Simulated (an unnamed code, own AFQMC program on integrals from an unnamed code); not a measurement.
# NbF3 (singlet): AFQMC on the coupled-cluster ladder as a fragment species, def2-TZVP, part 2 of 2

unnamed code, Gaussian basis, and an in-house AFQMC program on its integrals; all values are calculated; def2-TZVP, frozen cores. Earlier steps stand in the parts before.

## Step 10: Phaseless AFQMC, CISD trial on RHF

It reads the integrals that the CCSD(T) run on this determinant wrote.

Launch:

```bash
> afqmc ham --method phaseless --trial cisd --walkers 1400 --populations 20 --least-time 60 --time-step 0.005 --steps-per-block 50 --equilibration-blocks 40 --max-blocks 4000 --target-error 0.0003 --factor-cut 1e-05 --seed 8500 --release-times 0.24,0.48,0.8,1.2 --release-step 0.04 --release-every 5 --taylor-order 6
```

Log:

```text
orbitals 126  electrons 13 13  factors 954 of 981
reference energy -354.98049753 Eh
CCSD correlation -0.88339177 Eh in 16 cycles, weight of the determinant in the CISD state 0.8071
energy of the start -355.863882 Eh
 block  time / (1/Eh)  mean weight  energy / Eh
     1     0.250  0.9990  -355.852981
     2     0.500  0.9998  -355.872732
     3     0.750  1.0006  -355.879034
     4     1.000  0.9991  -355.884914
     5     1.250  1.0003  -355.895121
     6     1.500  0.9987  -355.892964
     7     1.750  1.0001  -355.891899
     8     2.000  1.0006  -355.893896
     9     2.250  0.9998  -355.887907
    10     2.500  0.9992  -355.890183
    15     3.750  0.9984  -355.900326
    22     5.500  1.0011  -355.898820
    29     7.250  0.9990  -355.895364
    36     9.000  0.9991  -355.897517
    43    10.750  1.0003  -355.893634
    50    12.500  1.0001  -355.902843
    57    14.250  0.9998  -355.897932
    64    16.000  0.9995  -355.893984
    71    17.750  1.0001  -355.896922
    78    19.500  0.9997  -355.897440
    85    21.250  1.0003  -355.900562
    92    23.000  1.0001  -355.897255
    99    24.750  1.0001  -355.894613
   106    26.500  0.9988  -355.896509
   113    28.250  0.9996  -355.901244
   120    30.000  0.9985  -355.907030
   127    31.750  1.0010  -355.900629
   134    33.500  0.9992  -355.893184
   141    35.250  0.9984  -355.901306
   148    37.000  1.0005  -355.902056
   155    38.750  0.9991  -355.897622
   162    40.500  1.0006  -355.901411
   169    42.250  0.9989  -355.892934
   176    44.000  1.0014  -355.904743
   183    45.750  1.0013  -355.894736
   190    47.500  1.0000  -355.894153
   197    49.250  1.0001  -355.900199
   204    51.000  0.9999  -355.900968
   211    52.750  0.9999  -355.900567
   218    54.500  0.9995  -355.895267
   225    56.250  1.0012  -355.897024
   232    58.000  1.0008  -355.901767
   239    59.750  1.0001  -355.899791
   246    61.500  0.9987  -355.895131
   253    63.250  1.0001  -355.903673
   260    65.000  1.0011  -355.902398
   267    66.750  1.0000  -355.905863
   274    68.500  1.0013  -355.905530
   281    70.250  1.0002  -355.904608
   288    72.000  0.9992  -355.901162
   295    73.750  0.9993  -355.903196
error from the spread of 20 populations
released: time / (1/Eh)  energy / Eh  error  mean overlap
  0.24  -355.899333  0.000465  0.9879
  0.48  -355.898206  0.000813  0.9853
  0.80  -355.898122  0.000769  0.9645
  1.20  -355.898364  0.001233  0.9579
energy -355.899574 +/- 0.000474 Eh
```

Energy -9684.5208 ± 0.0129 eV. Caveats: constraint bias not in the error; error above the target.

## Step 11: UHF

The input, in.yaml:

```yaml
crystal:
  periodic: [false, false, false]
  atoms:
    - {symbol: Nb, position_ang: [-0.134108, 0.242553, -0.372927]}
    - {symbol: F, position_ang: [-1.381889, 1.100482, 0.667675]}
    - {symbol: F, position_ang: [-0.581441, -1.305841, -1.254953]}
    - {symbol: F, position_ang: [1.557238, 0.940007, -0.542095]}
basis:
  gaussian: {orbitals: def2-TZVP}
magnetization: {spin_polarized: true, initial_magnetization: 0}
hamiltonian: {xc: hf}
output: {orbitals: {seedname: orbitals}}
```

Launch:

```bash
> dft run in.yaml --threads 1 --pin off --events-out ev --progress --plain --max-ram 24576MiB --backend cuda --devices 0, --max-vram 18GiB
```

Log:

```text
Functional definition: HF
  name "HF"
  cite "Fock, Z. Phys. 61, 126 (1930) doi:10.1007/BF01340294"
  parent pbe
  exchange = exact_x
  correlation = 0
1040 factors; their error is unknown
mean field evaluation 1: about -9650.6395 eV, gradient 4.2e1 eV
mean field evaluation 2: about -9651.9146 eV, gradient 4.8e1 eV
mean field evaluation 4: about -9659.1735 eV, gradient 1.7e0 eV
mean field evaluation 8: about -9659.2705 eV, gradient 3.7e-2 eV
mean field evaluation 16: about -9659.6061 eV, gradient 7.6e-1 eV
mean field evaluation 32: about -9659.8559 eV, gradient 2.3e-5 eV
mean field evaluation 64: about -9659.8559 eV, gradient 2.0e-3 eV
mean field evaluation 96: about -9659.8558 eV, gradient 6.9e-4 eV
mean field evaluation 128: about -9659.8532 eV, gradient 1.8e-1 eV
mean field evaluation 160: about -9659.8558 eV, gradient 5.9e-5 eV
mean field evaluation 192: about -9659.4891 eV, gradient 1.9e0 eV
mean field evaluation 224: about -9658.4168 eV, gradient 1.4e1 eV
mean field evaluation 256: about -9659.4750 eV, gradient 1.8e0 eV
mean field evaluation 288: about -9659.4766 eV, gradient 1.3e0 eV
mean field evaluation 320: about -9655.6671 eV, gradient 9.9e0 eV
mean field evaluation 352: about -9659.4821 eV, gradient 9.1e-1 eV
mean field evaluation 384: about -9659.2417 eV, gradient 1.0e0 eV
mean field evaluation 416: about -9659.8163 eV, gradient 1.5e0 eV
mean field evaluation 448: about -9655.3355 eV, gradient 3.0e1 eV
mean field evaluation 480: about -9653.9456 eV, gradient 3.9e1 eV
mean field evaluation 512: about -9659.5112 eV, gradient 2.0e-4 eV
mean field -9659.85589782 eV, -354.9931565592 hartree, gradient 3.0e-6 eV, S^2 0.827559; 6 other end points of the search recorded, 0 dependent functions left out
reference -9659.85589782 eV, -354.9931565592 hartree; 20, 20 occupied and 113, 113 virtual orbitals, 1040 factors
Total energy: -9659.85589782 eV, -354.9931565592 hartree
```

It took 8 s on 1 × NVIDIA H100 80GB HBM3 with 1 thread of AMD EPYC 7R13 (Zen 3), shared host; peak host memory 5.3 GiB.

From the report: ⟨S²⟩ of the determinant 0.828 (pure singlet: 0.00). The determinant is far from a pure spin state, so its energy mixes those of several spin states (harmless only where they are near-degenerate, as at dissociation).

## Step 12: CCSD(T) on UHF

Edit in.yaml of step 11 so:

```diff
@@ -10,3 +10,2 @@
 magnetization: {spin_polarized: true, initial_magnetization: 0}
-hamiltonian: {xc: hf}
-output: {orbitals: {seedname: orbitals}}
+correlation: {method: ccsd_t, electrons: outside_noble_gas, hamiltonian_folder: ham}
```

Launched as before.

Log:

```text
Functional definition: HF
  name "HF"
  cite "Fock, Z. Phys. 61, 126 (1930) doi:10.1007/BF01340294"
  parent pbe
  exchange = exact_x
  correlation = 0
981 factors; integrals over basis functions are off by at most 8.0e-4 eV
mean field evaluation 1: about -9650.8734 eV, gradient 4.2e1 eV
mean field evaluation 2: about -9650.8889 eV, gradient 4.2e1 eV
mean field evaluation 4: about -9659.0939 eV, gradient 4.2e0 eV
mean field evaluation 8: about -9659.5111 eV, gradient 1.7e-1 eV
mean field evaluation 16: about -9659.5114 eV, gradient 3.3e-4 eV
mean field evaluation 32: about -9659.8560 eV, gradient 2.7e-5 eV
mean field evaluation 64: about -9659.8561 eV, gradient 3.3e-5 eV
mean field evaluation 96: about -9659.5114 eV, gradient 1.1e-5 eV
mean field evaluation 128: about -9659.8560 eV, gradient 6.9e-2 eV
mean field evaluation 160: about -9659.8561 eV, gradient 6.2e-5 eV
mean field evaluation 192: about -9659.6476 eV, gradient 1.4e0 eV
mean field evaluation 224: about -9659.8560 eV, gradient 6.6e-3 eV
mean field evaluation 256: about -9659.8556 eV, gradient 1.5e-1 eV
mean field evaluation 288: about -9659.2686 eV, gradient 3.8e0 eV
mean field evaluation 320: about -9659.8561 eV, gradient 2.1e-3 eV
mean field evaluation 352: about -9659.8556 eV, gradient 1.6e-1 eV
mean field evaluation 384: about -9656.4929 eV, gradient 2.0e1 eV
mean field evaluation 416: about -9659.8561 eV, gradient 6.0e-3 eV
mean field evaluation 448: about -9659.8561 eV, gradient 2.6e-3 eV
mean field evaluation 480: about -9659.6567 eV, gradient 2.3e-3 eV
mean field evaluation 512: about -9659.6538 eV, gradient 8.6e-1 eV
mean field evaluation 544: about -9659.2066 eV, gradient 1.8e0 eV
mean field evaluation 576: about -9656.6253 eV, gradient 9.6e0 eV
mean field evaluation 608: about -9659.6567 eV, gradient 1.2e-1 eV
mean field evaluation 640: about -9659.6565 eV, gradient 2.8e-3 eV
mean field evaluation 672: about -9656.6876 eV, gradient 9.4e0 eV
mean field evaluation 704: about -9659.8561 eV, gradient 2.6e-4 eV
mean field evaluation 736: about -9657.6915 eV, gradient 3.6e-4 eV
mean field evaluation 768: about -9658.8911 eV, gradient 1.2e-3 eV
mean field evaluation 800: about -9657.6916 eV, gradient 4.4e-2 eV
mean field evaluation 832: about -9659.6569 eV, gradient 1.6e-1 eV
mean field evaluation 864: about -9659.6563 eV, gradient 4.4e-3 eV
mean field evaluation 896: about -9655.9473 eV, gradient 4.5e-2 eV
mean field evaluation 928: about -9655.8663 eV, gradient 6.0e-2 eV
mean field evaluation 960: about -9654.5496 eV, gradient 3.5e0 eV
mean field evaluation 992: about -9657.2542 eV, gradient 8.7e-1 eV
mean field evaluation 1024: about -9651.8668 eV, gradient 7.8e0 eV
mean field evaluation 1056: about -9651.1927 eV, gradient 6.0e0 eV
mean field evaluation 1088: about -9659.5054 eV, gradient 3.7e0 eV
mean field evaluation 1120: about -9659.6562 eV, gradient 3.3e-3 eV
mean field evaluation 1152: about -9657.7012 eV, gradient 1.8e-1 eV
mean field evaluation 1184: about -9657.6917 eV, gradient 2.2e-3 eV
mean field -9659.85609574 eV, -354.9931638327 hartree, gradient 1.9e-10 eV, S^2 0.827560; 28 other end points of the search recorded, 0 dependent functions left out
determinant -9659.85609574 eV, -354.9931638327 hartree, with singles and doubles -9683.50181099 eV, -355.8621278407 hartree
determinant -9659.65693082 eV, -354.9858446568 hartree, with singles and doubles -9683.18495375 eV, -355.8504835519 hartree
determinant -9659.65681271 eV, -354.9858403164 hartree, with singles and doubles -9683.18495976 eV, -355.8504837728 hartree
determinant -9659.65676912 eV, -354.9858387146 hartree, with singles and doubles -9683.18496046 eV, -355.8504837986 hartree
determinant -9659.65621904 eV, -354.9858184995 hartree, with singles and doubles -9683.18466657 eV, -355.8504729982 hartree
determinant -9658.89108975 eV, -354.9577005168 hartree, with singles and doubles -9682.24149743 eV, -355.8158121716 hartree
determinant -9657.69166643 eV, -354.9136225229 hartree, with singles and doubles -9681.34964274 eV, -355.7830371163 hartree
determinant -9657.69147768 eV, -354.9136155863 hartree, with singles and doubles -9681.35054487 eV, -355.7830702690 hartree
determinant -9657.26830434 eV, -354.8980642529 hartree, with singles and doubles -9680.81363645 eV, -355.7633392484 hartree
determinant -9657.26784821 eV, -354.8980474905 hartree, with singles and doubles -9680.81326035 eV, -355.7633254271 hartree
determinant -9659.85609574 eV, -354.9931638327 hartree, with singles and doubles -9683.59568156 eV, -355.8655775206 hartree
determinant -9659.65693082 eV, -354.9858446568 hartree, with singles and doubles -9683.30679277 eV, -355.8549610533 hartree
determinant -9659.65681271 eV, -354.9858403164 hartree, with singles and doubles -9683.30667152 eV, -355.8549565975 hartree
determinant -9659.65676912 eV, -354.9858387146 hartree, with singles and doubles -9683.30662860 eV, -355.8549550199 hartree
determinant -9659.65621904 eV, -354.9858184995 hartree, with singles and doubles -9683.30657017 eV, -355.8549528729 hartree
determinant -9659.51142821 eV, -354.9804975346 hartree, with singles and doubles -9683.49483600 eV, -355.8618715146 hartree
determinant -9659.51142821 eV, -354.9804975346 hartree, with singles and doubles -9683.54973967 eV, -355.8638891870 hartree
determinant -9657.69185420 eV, -354.9136294231 hartree, with singles and doubles -9681.35203406 eV, -355.7831249958 hartree
determinant -9657.69184355 eV, -354.9136290318 hartree, with singles and doubles -9681.35196432 eV, -355.7831224327 hartree
7 core orbitals not correlated: weight in the atoms' cores, before any rotation towards them, 0.887 or more for the frozen orbitals, at most 0.107 for the correlated occupied ones
reference -9659.85609574 eV, -354.9931638327 hartree; 13, 13 occupied and 113, 113 virtual orbitals, 981 factors
second order -23.85038383 eV of doubles, -0.00000000 eV of singles
cycle   1  -23.73958224 eV  change    3.6e-6 eV  update   5.4e-6
perturbative correction -0.84562938 eV, -0.0310763066 hartree
Total energy: -9684.44130736 eV, -355.8966536953 hartree
```

Run time: 26 s. Hardware: 1 × NVIDIA H100 80GB HBM3 with 1 thread of AMD EPYC 7R13 (Zen 3), shared host; peak host memory 5.3 GiB.

From the report: ⟨S²⟩ of the determinant 0.828 (pure singlet: 0.00); correlation -24.5852 eV; T1 0.034; largest double amplitude 0.05. The determinant is far from a pure spin state, so its energy mixes those of several spin states (harmless only where they are near-degenerate, as at dissociation).

This run also writes the integrals to the folder ham.

## Step 13: Phaseless AFQMC, CISD trial on UHF

It reads the integrals that the CCSD(T) run on this determinant wrote.

Launch:

```bash
> afqmc ham --method phaseless --trial cisd --walkers 1400 --populations 20 --least-time 60 --time-step 0.005 --steps-per-block 50 --equilibration-blocks 40 --max-blocks 4000 --target-error 0.0003 --factor-cut 1e-05 --start spin_pure --seed 8500 --release-times 0.24,0.48,0.8,1.2 --release-step 0.04 --release-every 5 --taylor-order 6
```

Log:

```text
orbitals 126  electrons 13 13  factors 954 of 981
reference energy -354.99316383 Eh
CCSD correlation -0.87241403 Eh in 23 cycles, weight of the determinant in the CISD state 0.7946
energy of the start -355.761686 Eh
 block  time / (1/Eh)  mean weight  energy / Eh
     1     0.250  0.9993  -355.834248
     2     0.500  1.0004  -355.868467
     3     0.750  1.0008  -355.878691
     4     1.000  0.9991  -355.884021
     5     1.250  1.0003  -355.888709
     6     1.500  0.9993  -355.892951
     7     1.750  1.0003  -355.891073
     8     2.000  1.0006  -355.900688
     9     2.250  1.0001  -355.899232
    10     2.500  0.9985  -355.903300
    13     3.250  1.0003  -355.905924
    17     4.250  0.9995  -355.897522
    21     5.250  0.9996  -355.894109
    25     6.250  1.0002  -355.893047
    29     7.250  0.9999  -355.898299
    33     8.250  1.0015  -355.897974
    37     9.250  1.0011  -355.900875
    41    10.250  1.0004  -355.893733
    45    11.250  1.0003  -355.896426
    49    12.250  0.9991  -355.891097
    53    13.250  1.0006  -355.900052
    57    14.250  1.0004  -355.894467
    61    15.250  1.0008  -355.899520
    65    16.250  1.0001  -355.902126
    69    17.250  0.9988  -355.897715
    73    18.250  0.9999  -355.894198
    77    19.250  1.0002  -355.898894
    81    20.250  1.0002  -355.901374
    85    21.250  1.0011  -355.902384
    89    22.250  1.0014  -355.896764
    93    23.250  0.9988  -355.897442
    97    24.250  0.9985  -355.903891
   101    25.250  0.9995  -355.898749
   105    26.250  0.9990  -355.897150
   109    27.250  1.0004  -355.893996
   113    28.250  0.9997  -355.899175
   117    29.250  0.9997  -355.900224
   121    30.250  0.9992  -355.900074
   125    31.250  0.9999  -355.898763
   129    32.250  0.9998  -355.900776
   133    33.250  1.0003  -355.907216
   137    34.250  0.9995  -355.900952
   141    35.250  0.9998  -355.902052
   145    36.250  0.9998  -355.891228
   149    37.250  1.0009  -355.893683
   153    38.250  0.9991  -355.893473
   157    39.250  0.9997  -355.899840
   161    40.250  1.0014  -355.898533
   165    41.250  0.9994  -355.899591
error from the spread of 20 populations
released: time / (1/Eh)  energy / Eh  error  mean overlap
  0.24  -355.897977  0.000896  0.9780
  0.48  -355.897179  0.000927  0.9740
  0.80  -355.896030  0.001647  0.9610
  1.20  -355.894486  0.002661  0.9552
energy -355.897969 +/- 0.000549 Eh
```

Energy -9684.4771 ± 0.0150 eV. Caveats: constraint bias not in the error; error above the target.

## Step 14: AFQMC on the ladder

On the RHF determinant, counted from CCSD(T) (a yardstick, not exact):

| level | energy (eV) | from CCSD(T) (meV) | statistical error (meV) |
| --- | --- | --- | --- |
| HF | -9659.5114 | +24920.9 |  |
| MP2 | -9683.7040 | +728.3 |  |
| CCSD | -9683.5497 | +882.6 |  |
| CCSD(T) | -9684.4323 | 0.0 |  |
| Phaseless AFQMC, CISD trial, step 0.005, 1400 walkers | -9684.5208 | -88.4 | 12.9 |

On the UHF determinant, counted from CCSD(T) (a yardstick, not exact):

| level | energy (eV) | from CCSD(T) (meV) | statistical error (meV) |
| --- | --- | --- | --- |
| HF | -9659.8561 | +24585.2 |  |
| MP2 | -9683.7065 | +734.8 |  |
| CCSD | -9683.5957 | +845.6 |  |
| CCSD(T) | -9684.4413 | 0.0 |  |
| Phaseless AFQMC, CISD trial, step 0.005, 1400 walkers | -9684.4771 | -35.8 | 15.0 |

The functionals' totals stand on their own zeros and serve differences with other points: PBE -9702.014 eV; r2SCAN -9706.539 eV; PBE0 -9700.708 eV; B3LYP -9709.528 eV; B2PLYP -9700.048 eV.

## Step 15: Results

What follows sums up all 2 parts.

| quantity | value |
| --- | --- |
| Phaseless AFQMC, CISD trial on RHF from CCSD(T) | -88.4 ± 12.9 meV |
| Phaseless AFQMC, CISD trial on UHF from CCSD(T) | -35.8 ± 15.0 meV |

On RHF the phaseless walk with the CISD trial lies -88.4 meV from CCSD(T), 7 times its error bar. On UHF the phaseless walk with the CISD trial lies -35.8 meV from CCSD(T), within three error bars. Error bars are statistical and leave out the constraint, the time step and what remains of the start. Nb carries a core potential, and spin-orbit coupling is left out.
